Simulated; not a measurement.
A first try at a short molecular-dynamics run of Li3Mg, space group Fm-3m, using the program through its Python package.

Input file `li3mg.extxyz`:
```text
4
Lattice="0.0 1.8145621 1.8145621 1.8145621 0.0 1.8145621 1.8145621 1.8145621 0.0" Properties=species:S:1:pos:R:3 pbc="T T T"
Li    0.90728105    0.90728105    0.90728105
Li    1.81456210    1.81456210    1.81456210
Li    2.72184315    2.72184315    2.72184315
Mg    0.00000000    0.00000000    0.00000000
```

Notebook, run cell by cell (the value of a cell's last expression is shown):

**Cell 1**
```python
import dft as az
from ase import Atoms
from ase.neighborlist import neighbor_list
import matplotlib.pyplot as plt
import numpy as np
```

**Cell 2**
```python
config = {
    "mesh": (3, 3, 3),
    "occupations": "Fermi-Dirac",
    "cutoff_ev": 600,
    "functional": "r2scan",
    "max_scf": 90,
    "n_steps": 10,
    "temperature_k": 2000,
}
```

**Cell 3**
```python
li3mg = az.Crystal.from_extxyz("li3mg.extxyz")
```

**Cell 4**
```python
# a coarse mesh keeps each step cheap
model = (
    li3mg.supercell(2, 1, 1).calculation()
    .kpoints(*config["mesh"])
    .occupations(config["occupations"], width=50 * az.meV)  # fractional filling near the Fermi level
    .basis(config["cutoff_ev"])
    .functional(config["functional"])
    .scf(max_iterations=config["max_scf"])
    .md("nve", timestep=0.5, steps=config["n_steps"], temperature=config["temperature_k"], initial_velocities="maxwell_boltzmann", seed=868)
)
steps = []
```

**Cell 5**
```python
def collect(event):
    if event["event"] == "md_step":
        steps.append(event["data"])
```

**Cell 6**
```python
res = model.session().plan().execute(on_event=collect)
summary = res.report
```
Output:
```text
DeckWarning: md: disabling space-group detection — thermal motion breaks the input geometry's symmetry, so no spatial operation reduces the k-mesh or symmetrises the density; time reversal is kept, so that k and −k are solved as one point where they differ [...]
RunWarning: at step 5 the energy moved -2.8 meV off the work of the forces, which amounts to -1.334 K. Such steps counted: 1; another is reported when that count doubles or it is the largest. The electronic state may have changed, which in a crystal more [...]
```

**Cell 7**
```python
summary["kpoints_frac"][:4]
```
Output:
```text
[[0.0, 0.0, 0.0], [0.0, 0.0, 0.3333333333333333], [0.0, 0.3333333333333333, 0.0],
 [0.0, 0.3333333333333333, 0.3333333333333333]]
```

**Cell 8**
```python
summary["published_state_doubts"]
```
Output:
```text
[]
```

**Cell 9**
```python
res.unlabelled_reasons
```

**Cell 10**
```python
print(" step   t (fs)     E_pot (eV)   E_kin (eV)    T (K)")
for s in steps[::2]:
    print(f"{s['step']:5d} {s['time_fs']:8.1f} {s['lagrangian_ev']:14.4f} {s['e_kin_ev']:12.4f} {s['temperature_k']:8.1f}")

temperature = np.array([s["temperature_k"] for s in steps])
print(f"mean temperature of the second half {temperature[len(steps) // 2 :].mean():.1f} K")
```
Output:
```text
 step   t (fs)     E_pot (eV)   E_kin (eV)    T (K)
    0      0.0     -4986.8044       1.8096   2000.0
    2      1.0     -4986.9139       1.9189   2120.8
    4      2.0     -4987.2192       2.2238   2457.7
    6      3.0     -4987.7004       2.7039   2988.4
    8      4.0     -4988.2745       3.2738   3618.2
   10      5.0     -4988.8074       3.8035   4203.6
mean temperature of the second half 3457.2 K
```

**Cell 11**
```python
symbols = [site.symbol for site in res.lattice.sites]
pairs = np.concatenate([neighbor_list("d", Atoms(symbols, positions=s["positions_ang"], cell=res.lattice.cell_ang, pbc=True), 4.5) for s in steps[len(steps) // 2 :]])
counts, edges = np.histogram(pairs, bins=np.arange(0.5, 4.51, 0.25))
for low, count in zip(edges, counts / (len(symbols) * len(steps[len(steps) // 2 :]))):
    print(f"{low:4.2f}-{low + 0.25:4.2f} A  {count:6.2f} neighbours an atom")
```
Output:
```text
0.50-0.75 A    0.00 neighbours an atom
0.75-1.00 A    0.00 neighbours an atom
1.00-1.25 A    0.00 neighbours an atom
1.25-1.50 A    1.71 neighbours an atom
1.50-1.75 A    7.67 neighbours an atom
1.75-2.00 A    4.46 neighbours an atom
2.00-2.25 A    0.17 neighbours an atom
2.25-2.50 A    0.79 neighbours an atom
2.50-2.75 A   11.25 neighbours an atom
2.75-3.00 A   10.96 neighbours an atom
3.00-3.25 A   19.88 neighbours an atom
3.25-3.50 A    1.54 neighbours an atom
3.50-3.75 A    5.50 neighbours an atom
3.75-4.00 A   23.29 neighbours an atom
4.00-4.25 A   24.79 neighbours an atom
4.25-4.50 A   21.33 neighbours an atom
```

**Cell 12**
```python
time = [s["time_fs"] for s in steps]
fig, ax = plt.subplots(figsize=(5, 3))
ax.plot(time, [s["lagrangian_ev"] - steps[0]["lagrangian_ev"] for s in steps], label="potential")
ax.plot(time, [s["e_kin_ev"] for s in steps], label="kinetic")
ax.set(xlabel="time (fs)", ylabel="energy (eV)")
ax.legend()
fig.tight_layout()
fig.savefig("md.png", dpi=100)
```

The session ran to its end, but the result can't be trusted. Why?

The fault: the cell is far too small. The change:

```diff
--- before
+++ after
@@
 config = {
-    "mesh": (3, 3, 3),
+    "mesh": (2, 2, 2),
     "occupations": "Fermi-Dirac",
--- li3mg.extxyz
+++ li3mg.extxyz
@@ -2,4 +2,4 @@
-Lattice="0.0 1.8145621 1.8145621 1.8145621 0.0 1.8145621 1.8145621 1.8145621 0.0" Properties=species:S:1:pos:R:3 pbc="T T T"
-Li    0.90728105    0.90728105    0.90728105
-Li    1.81456210    1.81456210    1.81456210
-Li    2.72184315    2.72184315    2.72184315
+Lattice="0.0 3.42887774 3.42887774 3.42887774 0.0 3.42887774 3.42887774 3.42887774 0.0" Properties=species:S:1:pos:R:3 pbc="T T T"
+Li    1.71443887    1.71443887    1.71443887
+Li    3.42887774    3.42887774    3.42887774
+Li    5.14331661    5.14331661    5.14331661
```

Run as a notebook:

(earlier cells as before)

**Cell 2**
```python
config = {
    "mesh": (2, 2, 2),
    "occupations": "Fermi-Dirac",
    "cutoff_ev": 600,
    "functional": "r2scan",
    "max_scf": 90,
    "n_steps": 10,
    "temperature_k": 2000,
}
```

**Cell 3**
```python
li3mg = az.Crystal.from_extxyz("li3mg.extxyz")
```

**Cell 4**
```python
# a coarse mesh keeps each step cheap
model = (
    li3mg.supercell(2, 1, 1).calculation()
    .kpoints(*config["mesh"])
    .occupations(config["occupations"], width=50 * az.meV)  # fractional filling near the Fermi level
    .basis(config["cutoff_ev"])
    .functional(config["functional"])
    .scf(max_iterations=config["max_scf"])
    .md("nve", timestep=0.5, steps=config["n_steps"], temperature=config["temperature_k"], initial_velocities="maxwell_boltzmann", seed=868)
)
steps = []
```

**Cell 5**
```python
def collect(event):
    if event["event"] == "md_step":
        steps.append(event["data"])
```

**Cell 6**
```python
res = model.session().plan().execute(on_event=collect)
summary = res.report
```
Output:
```text
DeckWarning: md: disabling space-group detection — thermal motion breaks the input geometry's symmetry, so no spatial operation reduces the k-mesh or symmetrises the density; time reversal is kept, [...]
```

**Cell 7**
```python
summary["kpoints_frac"][:4]
```
Output:
```text
[[0.0, 0.0, 0.0], [0.0, 0.0, -0.5], [0.0, -0.5, 0.0], [0.0, -0.5, -0.5]]
```

**Cell 8**
```python
summary["published_state_doubts"]
```
Output:
```text
[]
```

**Cell 9**
```python
res.unlabelled_reasons
```

**Cell 10**
```python
print(" step   t (fs)     E_pot (eV)   E_kin (eV)    T (K)")
for s in steps[::2]:
    print(f"{s['step']:5d} {s['time_fs']:8.1f} {s['lagrangian_ev']:14.4f} {s['e_kin_ev']:12.4f} {s['temperature_k']:8.1f}")

temperature = np.array([s["temperature_k"] for s in steps])
print(f"mean temperature of the second half {temperature[len(steps) // 2 :].mean():.1f} K")
```
Output:
```text
 step   t (fs)     E_pot (eV)   E_kin (eV)    T (K)
    0      0.0     -5084.0589       1.8096   2000.0
    2      1.0     -5084.0560       1.8067   1996.8
    4      2.0     -5084.0440       1.7947   1983.5
    6      3.0     -5084.0231       1.7739   1960.5
    8      4.0     -5083.9937       1.7445   1928.0
   10      5.0     -5083.9562       1.7069   1886.5
mean temperature of the second half 1933.6 K
```

**Cell 11**
```python
symbols = [site.symbol for site in res.lattice.sites]
pairs = np.concatenate([neighbor_list("d", Atoms(symbols, positions=s["positions_ang"], cell=res.lattice.cell_ang, pbc=True), 4.5) for s in steps[len(steps) // 2 :]])
counts, edges = np.histogram(pairs, bins=np.arange(0.5, 4.51, 0.25))
for low, count in zip(edges, counts / (len(symbols) * len(steps[len(steps) // 2 :]))):
    print(f"{low:4.2f}-{low + 0.25:4.2f} A  {count:6.2f} neighbours an atom")
```
Output:
```text
0.50-0.75 A    0.00 neighbours an atom
0.75-1.00 A    0.00 neighbours an atom
1.00-1.25 A    0.00 neighbours an atom
1.25-1.50 A    0.00 neighbours an atom
1.50-1.75 A    0.00 neighbours an atom
1.75-2.00 A    0.00 neighbours an atom
2.00-2.25 A    0.00 neighbours an atom
2.25-2.50 A    0.00 neighbours an atom
2.50-2.75 A    0.00 neighbours an atom
2.75-3.00 A    4.79 neighbours an atom
3.00-3.25 A    3.21 neighbours an atom
3.25-3.50 A    4.58 neighbours an atom
3.50-3.75 A    1.42 neighbours an atom
3.75-4.00 A    0.00 neighbours an atom
4.00-4.25 A    0.00 neighbours an atom
4.25-4.50 A    0.00 neighbours an atom
```

**Cell 12**
```python
time = [s["time_fs"] for s in steps]
fig, ax = plt.subplots(figsize=(5, 3))
ax.plot(time, [s["lagrangian_ev"] - steps[0]["lagrangian_ev"] for s in steps], label="potential")
ax.plot(time, [s["e_kin_ev"] for s in steps], label="kinetic")
ax.set(xlabel="time (fs)", ylabel="energy (eV)")
ax.legend()
fig.tight_layout()
fig.savefig("md.png", dpi=100)
```

What to keep in mind:
- Total energies depend on the potentials; only differences at equal settings carry meaning. A total without «per atom» is that of the whole cell that was run.
- The mesh is modest for a metal, so energies can be off by several to tens of meV an atom and pressures by half a GPa or more; differences at equal mesh fare better.
- This cell is a computed structure, which may not be the phase found in nature.
- Warnings are shown shortened and without file and line.
- A small cell, a coarse mesh and a very short run: it shows the set-up and gives no equilibrium averages.
- Hardware and time: 2.3 min on 1 thread of Arm Neoverse V2, with other jobs on the host, peak memory 1.1 GiB.
